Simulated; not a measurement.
# GeH₃ (doublet): one geometry, many settings at scale of all distances = 1.111, part 2 of 2

Gaussian basis; the settings change from run to run.

**6. CASCI(1,5)/6-31G**

in.yaml

```yaml
crystal:
  periodic: [false, false, false]
  atoms:
    - {symbol: Ge, position_ang: [0.000037, -0.000003, -0.020809]}
    - {symbol: H, position_ang: [1.627622, 0.018763, 0.502809]}
    - {symbol: H, position_ang: [-0.831344, 1.401074, 0.498176]}
    - {symbol: H, position_ang: [-0.798976, -1.419612, 0.498658]}
basis:
  gaussian: {orbitals: 6-31G}
magnetization: {spin_polarized: false, initial_magnetization: 1}
correlation: {active_space: {window: {electrons: 1, orbitals: 5}, fixed_orbitals: true, states: [{multiplicity: 2, weights: [0.5, 0.5, 1]}]}}
accuracy: high
output: {forces: true}
```

Run with:

```console
> dft run in.yaml --threads 1 --pin off --events-out ev --progress --plain --max-ram 2393MiB
```

Log:

```text
Functional definition: HF
  name "HF"
  cite "Fock, Z. Phys. 61, 126 (1930) doi:10.1007/BF01340294"
  parent pbe
  exchange = exact_x
  correlation = 0
594 factors; integrals over basis functions are off by at most 3.6e-9 eV
mean field evaluation 1: about -56509.1521 eV, gradient 6.7e0 eV
mean field evaluation 2: about -56509.1786 eV, gradient 6.8e0 eV
mean field evaluation 4: about -56509.5618 eV, gradient 1.2e0 eV
mean field evaluation 8: about -56509.5665 eV, gradient 5.1e-4 eV
mean field -56509.56645627 eV, -2076.6882637079 hartree, gradient 3.3e-8 eV, S^2 0.750000; 0 other end points of the search recorded, 0 dependent functions left out
reference -56509.56645627 eV, -2076.6882637079 hartree; 18, 17 occupied and 17, 18 virtual orbitals, 594 factors
state -56509.56645627 eV, -2076.6882637079 hartree
state -56503.36457940 eV, -2076.4603489370 hartree
state -56502.63382885 eV, -2076.4334943494 hartree
the calculation of the forces begins
Total energy: -56504.54967334 eV, -2076.5039003359 hartree
Atom 0 at     0.000037    -0.000003    -0.020809 Å, force    -0.005484     0.000459     3.053248 eV/Å
Atom 1 at     1.627622     0.018763     0.502809 Å, force    -0.829723    -0.009695    -1.019246 eV/Å
Atom 2 at    -0.831344     1.401074     0.498176 Å, force     0.425867    -0.715523    -1.016878 eV/Å
Atom 3 at    -0.798976    -1.419612     0.498658 Å, force     0.409340     0.724760    -1.017124 eV/Å
Dipole moment:     0.000174    -0.000015    -0.097314 e Å
```

Run time: 0.93 s. Hardware: 1 thread of Arm Neoverse V1, shared host.

From the report: 4 determinants; active occupations (of the averaged states) 0.50, 0.25, 0.25, 0.00, 0.00.

**7. NEVPT2(3,2)/6-31G**

Changes to in.yaml since step 6:

```diff
@@ -10,4 +10,2 @@
 magnetization: {spin_polarized: false, initial_magnetization: 1}
-correlation: {active_space: {window: {electrons: 1, orbitals: 5}, fixed_orbitals: true, states: [{multiplicity: 2, weights: [0.5, 0.5, 1]}]}}
-accuracy: high
-output: {forces: true}
+correlation: {method: sc_nevpt2, electrons: valence, active_space: {window: {electrons: 3, orbitals: 2}}}
```

Launched as before.

Log:

```text
Functional definition: HF
  name "HF"
  cite "Fock, Z. Phys. 61, 126 (1930) doi:10.1007/BF01340294"
  parent pbe
  exchange = exact_x
  correlation = 0
346 factors; integrals over basis functions are off by at most 5.2e-4 eV
mean field evaluation 1: about -56509.1509 eV, gradient 6.7e0 eV
mean field evaluation 2: about -56509.1801 eV, gradient 6.8e0 eV
mean field evaluation 4: about -56509.5613 eV, gradient 1.2e0 eV
mean field evaluation 8: about -56509.5662 eV, gradient 4.2e-4 eV
mean field -56509.56618838 eV, -2076.6882538631 hartree, gradient 3.8e-6 eV, S^2 0.750000; 0 other end points of the search recorded, 0 dependent functions left out
reference -56509.56618838 eV, -2076.6882538631 hartree; 18, 17 occupied and 17, 18 virtual orbitals, 346 factors
state -56509.56618838 eV, -2076.6882538631 hartree
state -56509.56618838 eV, -2076.6882538631 hartree; corrected -56515.23675382 eV, -2076.8966432996 hartree
WARN: 1 active orbitals are nearly empty or full. The corrections depend on them more than the energy does, and are more stable in an active space without them
Total energy: -56515.23675382 eV, -2076.8966432996 hartree
```

Wall time 0.66 s (1 thread of Arm Neoverse V1, shared host).

From the report: 2 determinants; active occupations 2.00, 1.00. The report marks this result as in doubt.

**8. MP2 on ROHF/def2-TZVP**

Changes to in.yaml since step 7:

```diff
@@ -8,4 +8,6 @@
 basis:
-  gaussian: {orbitals: 6-31G}
+  gaussian: {orbitals: def2-TZVP}
 magnetization: {spin_polarized: false, initial_magnetization: 1}
-correlation: {method: sc_nevpt2, electrons: valence, active_space: {window: {electrons: 3, orbitals: 2}}}
+correlation: {method: mp2, electrons: outside_noble_gas}
+accuracy: high
+output: {forces: true}
```

The command is unchanged.

Log:

```text
Functional definition: HF
  name "HF"
  cite "Fock, Z. Phys. 61, 126 (1930) doi:10.1007/BF01340294"
  parent pbe
  exchange = exact_x
  correlation = 0
1058 factors; integrals over basis functions are off by at most 4.6e-9 eV
mean field evaluation 1: about -56518.6275 eV, gradient 8.6e0 eV
mean field evaluation 2: about -56518.6299 eV, gradient 8.6e0 eV
mean field evaluation 4: about -56519.2019 eV, gradient 2.0e0 eV
mean field evaluation 8: about -56519.2161 eV, gradient 7.9e-4 eV
mean field -56519.21608339 eV, -2077.0428809641 hartree, gradient 6.4e-8 eV, S^2 0.750000; 0 other end points of the search recorded, 0 dependent functions left out
mean field evaluation 16: about -56518.6388 eV, gradient 6.9e0 eV
14 core orbitals not correlated: weight in the atoms' cores, before any rotation towards them, 1.000 or more for the frozen orbitals, at most 0.000 for the correlated occupied ones
reference -56519.21608339 eV, -2077.0428809641 hartree; 4, 3 occupied and 48, 49 virtual orbitals, 1058 factors
second order -2.89776713 eV of doubles, -0.02783823 eV of singles
the calculation of the forces begins
Total energy: -56522.14168875 eV, -2077.1503949780 hartree
Atom 0 at     0.000037    -0.000003    -0.020809 Å, force    -0.002818     0.000236     1.572247 eV/Å
Atom 1 at     1.627622     0.018763     0.502809 Å, force    -2.001054    -0.023053    -0.527684 eV/Å
Atom 2 at    -0.831344     1.401074     0.498176 Å, force     1.021831    -1.722368    -0.521985 eV/Å
Atom 3 at    -0.798976    -1.419612     0.498658 Å, force     0.982041     1.745184    -0.522578 eV/Å
Dipole moment:     0.000082    -0.000007    -0.045882 e Å
```

Wall time 3.1 s (1 thread of Arm Neoverse V1, shared host).

**9. HF/6-31G**

Changes to in.yaml since step 8:

```diff
@@ -8,6 +8,5 @@
 basis:
-  gaussian: {orbitals: def2-TZVP}
+  gaussian: {orbitals: 6-31G}
 magnetization: {spin_polarized: false, initial_magnetization: 1}
-correlation: {method: mp2, electrons: outside_noble_gas}
-accuracy: high
-output: {forces: true}
+hamiltonian: {xc: hf}
+output: {orbitals: {seedname: orbitals}}
```

The command is unchanged.

Log:

```text
Functional definition: HF
  name "HF"
  cite "Fock, Z. Phys. 61, 126 (1930) doi:10.1007/BF01340294"
  parent pbe
  exchange = exact_x
  correlation = 0
346 factors; integrals over basis functions are off by at most 5.2e-4 eV
mean field evaluation 1: about -56509.1509 eV, gradient 6.7e0 eV
mean field evaluation 2: about -56509.1801 eV, gradient 6.8e0 eV
mean field evaluation 4: about -56509.5613 eV, gradient 1.2e0 eV
mean field evaluation 8: about -56509.5662 eV, gradient 4.2e-4 eV
mean field -56509.56618838 eV, -2076.6882538631 hartree, gradient 1.2e-5 eV, S^2 0.750000; 0 other end points of the search recorded, 0 dependent functions left out
reference -56509.56618838 eV, -2076.6882538631 hartree; 18, 17 occupied and 17, 18 virtual orbitals, 346 factors
Total energy: -56509.56618838 eV, -2076.6882538631 hartree
```

Wall time 0.3 s (1 thread of Arm Neoverse V1, shared host).

**10. NEVPT2(7,7)/cc-pVDZ**

Changes to in.yaml since step 9:

```diff
@@ -8,5 +8,5 @@
 basis:
-  gaussian: {orbitals: 6-31G}
+  gaussian: {orbitals: cc-pVDZ}
 magnetization: {spin_polarized: false, initial_magnetization: 1}
-hamiltonian: {xc: hf}
-output: {orbitals: {seedname: orbitals}}
+correlation: {method: sc_nevpt2, electrons: outside_noble_gas, active_space: {window: {electrons: 7, orbitals: 7}}}
+scf: {lower_state_search: light}
```

Launched as before.

Log:

```text
Functional definition: HF
  name "HF"
  cite "Fock, Z. Phys. 61, 126 (1930) doi:10.1007/BF01340294"
  parent pbe
  exchange = exact_x
  correlation = 0
461 factors; integrals over basis functions are off by at most 7.6e-4 eV
mean field evaluation 1: about -56517.7937 eV, gradient 7.7e0 eV
mean field evaluation 2: about -56517.7949 eV, gradient 7.7e0 eV
mean field evaluation 4: about -56518.2991 eV, gradient 6.9e-1 eV
mean field evaluation 8: about -56518.3025 eV, gradient 7.9e-6 eV
mean field -56518.30251327 eV, -2077.0093078813 hartree, gradient 1.8e-6 eV, S^2 0.750000; 0 other end points of the search recorded, 0 dependent functions left out
reference -56518.30251327 eV, -2077.0093078813 hartree; 18, 17 occupied and 24, 25 virtual orbitals, 461 factors
state -56519.80226752 eV, -2077.0644228335 hartree
state -56519.80226752 eV, -2077.0644228335 hartree; corrected -56521.14276435 eV, -2077.1136851831 hartree
Total energy: -56521.14276435 eV, -2077.1136851831 hartree
```

Run time: 2.5 s. Hardware: 1 thread of Arm Neoverse V1, shared host.

From the report: 625 determinants; active occupations 1.98, 1.96, 1.96, 1.00, 0.05, 0.03, 0.03.

**11. The runs in one table**

Where basis and cores are those of an earlier FCI/6-31G run (-56511.7433 eV), and the state is the same kind, the miss against it is given. † marks a result that the program doubts.

| level | correlated | functions | energy (eV) | from FCI (meV) | time |
| --- | --- | --- | --- | --- | --- |
| CCSD on UHF/6-31G | valence | 35 | -56515.5801 |  | 1.1 s |
| NEVPT4(SD)(3,8)/6-31G* | outside noble gas | 41 | -56513.8795 |  | 1.7 s |
| CCSDT(Q)/B/6-31G (on B3LYP orbitals) | outside noble gas | 35 | -56511.6540 | 89.3 | 13 s |
| BCCD(T) on UHF/def2-SVP | outside noble gas | 47 | -56515.3825 |  | 2.2 s |
| CASCI(1,5)/6-31G (mean of several states) |  | 35 | -56504.5497 |  | 0.93 s |
| NEVPT2(3,2)/6-31G † | valence | 35 | -56515.2368 |  | 0.66 s |
| MP2 on ROHF/def2-TZVP | outside noble gas | 66 | -56522.1417 |  | 3.1 s |
| HF/6-31G |  | 35 | -56509.5662 | 2177.1 | 0.3 s |
| NEVPT2(7,7)/cc-pVDZ | outside noble gas | 42 | -56521.1428 |  | 2.5 s |

**12. Results**

What follows sums up all 2 parts.

| quantity | value |
| --- | --- |
| runs | 9 |
| quickest | HF/6-31G, 0.3 s |
| slowest | CCSDT(Q)/B/6-31G (on B3LYP orbitals), 13 s |

**Reading.** Total energies in different bases, with other cores or another treatment of relativity can't be set against each other. CCSDT(Q)/B/6-31G (on B3LYP orbitals) took 43 times as long as HF/6-31G; the jobs differ in more than the method. Hartree-Fock, CASSCF and CASCI lack dynamic correlation by design. Cores frozen from Kohn-Sham orbitals shift the total energy.
